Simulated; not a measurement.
**YGe2Ru2: other elements on the same sites**

Aim: put other elements on the sites of YGe2Ru2 (Y → Sb), relax each crystal within the symmetry of the start, and see how size, gap and stability follow.

Computed with an electronic-structure code (DFT r2SCAN, scalar-relativistic, plane waves, PAW, unless a step's input says otherwise).

1 further run of the same task is left out (set aside as unsound or not needed). Runs told in other sessions of the task aren't counted.

## (1) The starting structure

It takes space group I4/mmm (No. 139, tetragonal). The conventional cell has a = 4.243 Å, b = 4.243 Å, c = 9.801 Å, α = 90.00°, β = 90.00°, γ = 90.00°. Y (site symmetry 4/mmm) has 8 Ru at 3.24 Å and 10 Ge at 3.26 to 3.61 Å in its first shell of neighbours. Ge (site symmetry 4mm) has 4 Ru at 2.42 Å and 1 Ge at 2.57 Å in its first shell of neighbours. Ru (site symmetry -4m2) is surrounded by 4 Ge at 2.42 Å.

As a file:

```cif
data_structure
_symmetry_space_group_name_H-M 'P 1'
_symmetry_Int_Tables_number 1
_cell_length_a 5.7459
_cell_length_b 5.7459
_cell_length_c 5.7459
_cell_angle_alpha 136.667
_cell_angle_beta 136.667
_cell_angle_gamma 62.951
_cell_volume 88.22
loop_
_atom_site_label
_atom_site_type_symbol
_atom_site_fract_x
_atom_site_fract_y
_atom_site_fract_z
_atom_site_occupancy
Y1 Y 0.00000 0.00000 0.00000 1
Ge1 Ge 0.36871 0.36871 0.00000 1
Ge2 Ge 0.63129 0.63129 0.00000 1
Ru1 Ru 0.75000 0.25000 0.50000 1
Ru2 Ru 0.25000 0.75000 0.50000 1
```

It is the result of an earlier relaxation at this level (volume 17.64 Å³/atom; gap on the mesh: none (metal)).

## (2) Swap Y → Sb

Ge2SbRu2 starts from the relaxed positions of YGe2Ru2, with all lengths scaled by 0.952, a guess from tabulated radii.

## (3) Quick check of gap, pressure and forces (Ge2SbRu2)

input.yaml reads:

```yaml
crystal:
  lattice:
    - [-2.0185978874, 2.0185978874, 4.6629571491]
    - [2.0185978874, -2.0185978874, 4.6629571491]
    - [2.0185978874, 2.0185978874, -4.6629571491]
  atoms:
    - { symbol: Sb, position: [0.0, 0.0, 0.0] }
    - { symbol: Ge, position: [0.3687077557, 0.3687077557, 0.0] }
    - { symbol: Ge, position: [0.6312922443, 0.6312922443, 0.0] }
    - { symbol: Ru, position: [0.75, 0.25, 0.5] }
    - { symbol: Ru, position: [0.25, 0.75, 0.5] }
basis:
  ecutwfc: 500
kpoints:
  mp_grid: { grid: [6, 6, 6] }
hamiltonian:
  xc: r2scan
scf:
  occupations: { method: gaussian, width: 0.1 }
output:
  forces: true
  stress: true
  eigenvalues: true
```

Command:

```console
> dft run input.yaml --threads 1 --pin off --max-ram 2560MiB --backend cpu --events-out ev --progress --plain --runs-dir out
```

The program printed (excerpt; [...] marks lines left out):

```text
[...]
SCF converged after 9 iterations
Free energy (F): -26884.562751 eV
[...]
E sigma→0 (E₀):  -26884.557185 eV
Entropy (-TS):   -0.011132 eV (-2.226 meV/atom)
Fermi energy:    18.237609 eV
[...]
--- Forces (eV/Å), atoms counted from 1 ---
  atom   1  Sb     0.00000000     0.00000000     0.00000000
  atom   2  Ge    -0.00000000     0.00000000     2.49463683
  atom   3  Ge     0.00000000     0.00000000    -2.49463683
  atom   4  Ru     0.00000000     0.00000000    -0.00000000
  atom   5  Ru    -0.00000000     0.00000000     0.00000000
[...]
--- Stress (GPa, compression-positive) ---
       42.972083       0.000000       0.000000
        0.000000      42.972083       0.000000
        0.000000       0.000000      17.374257
  P = ⅓ Tr σ = 34.4395 GPa (344.395 kbar)
--- Band table (eV; the first three rows and the last of 30) ---
[...]
```

It took 5.9 s on 1 thread of AMD EPYC 9R45 (Zen 5), shared host; peak memory 0.78 GiB.

Read-out: pressure 34.4 GPa, largest force 2.49 eV/Å, gap on this mesh none (metal). Stress or forces are large, so a loose relaxation on a coarse mesh comes first.

(Continued in part 2 of 3.)
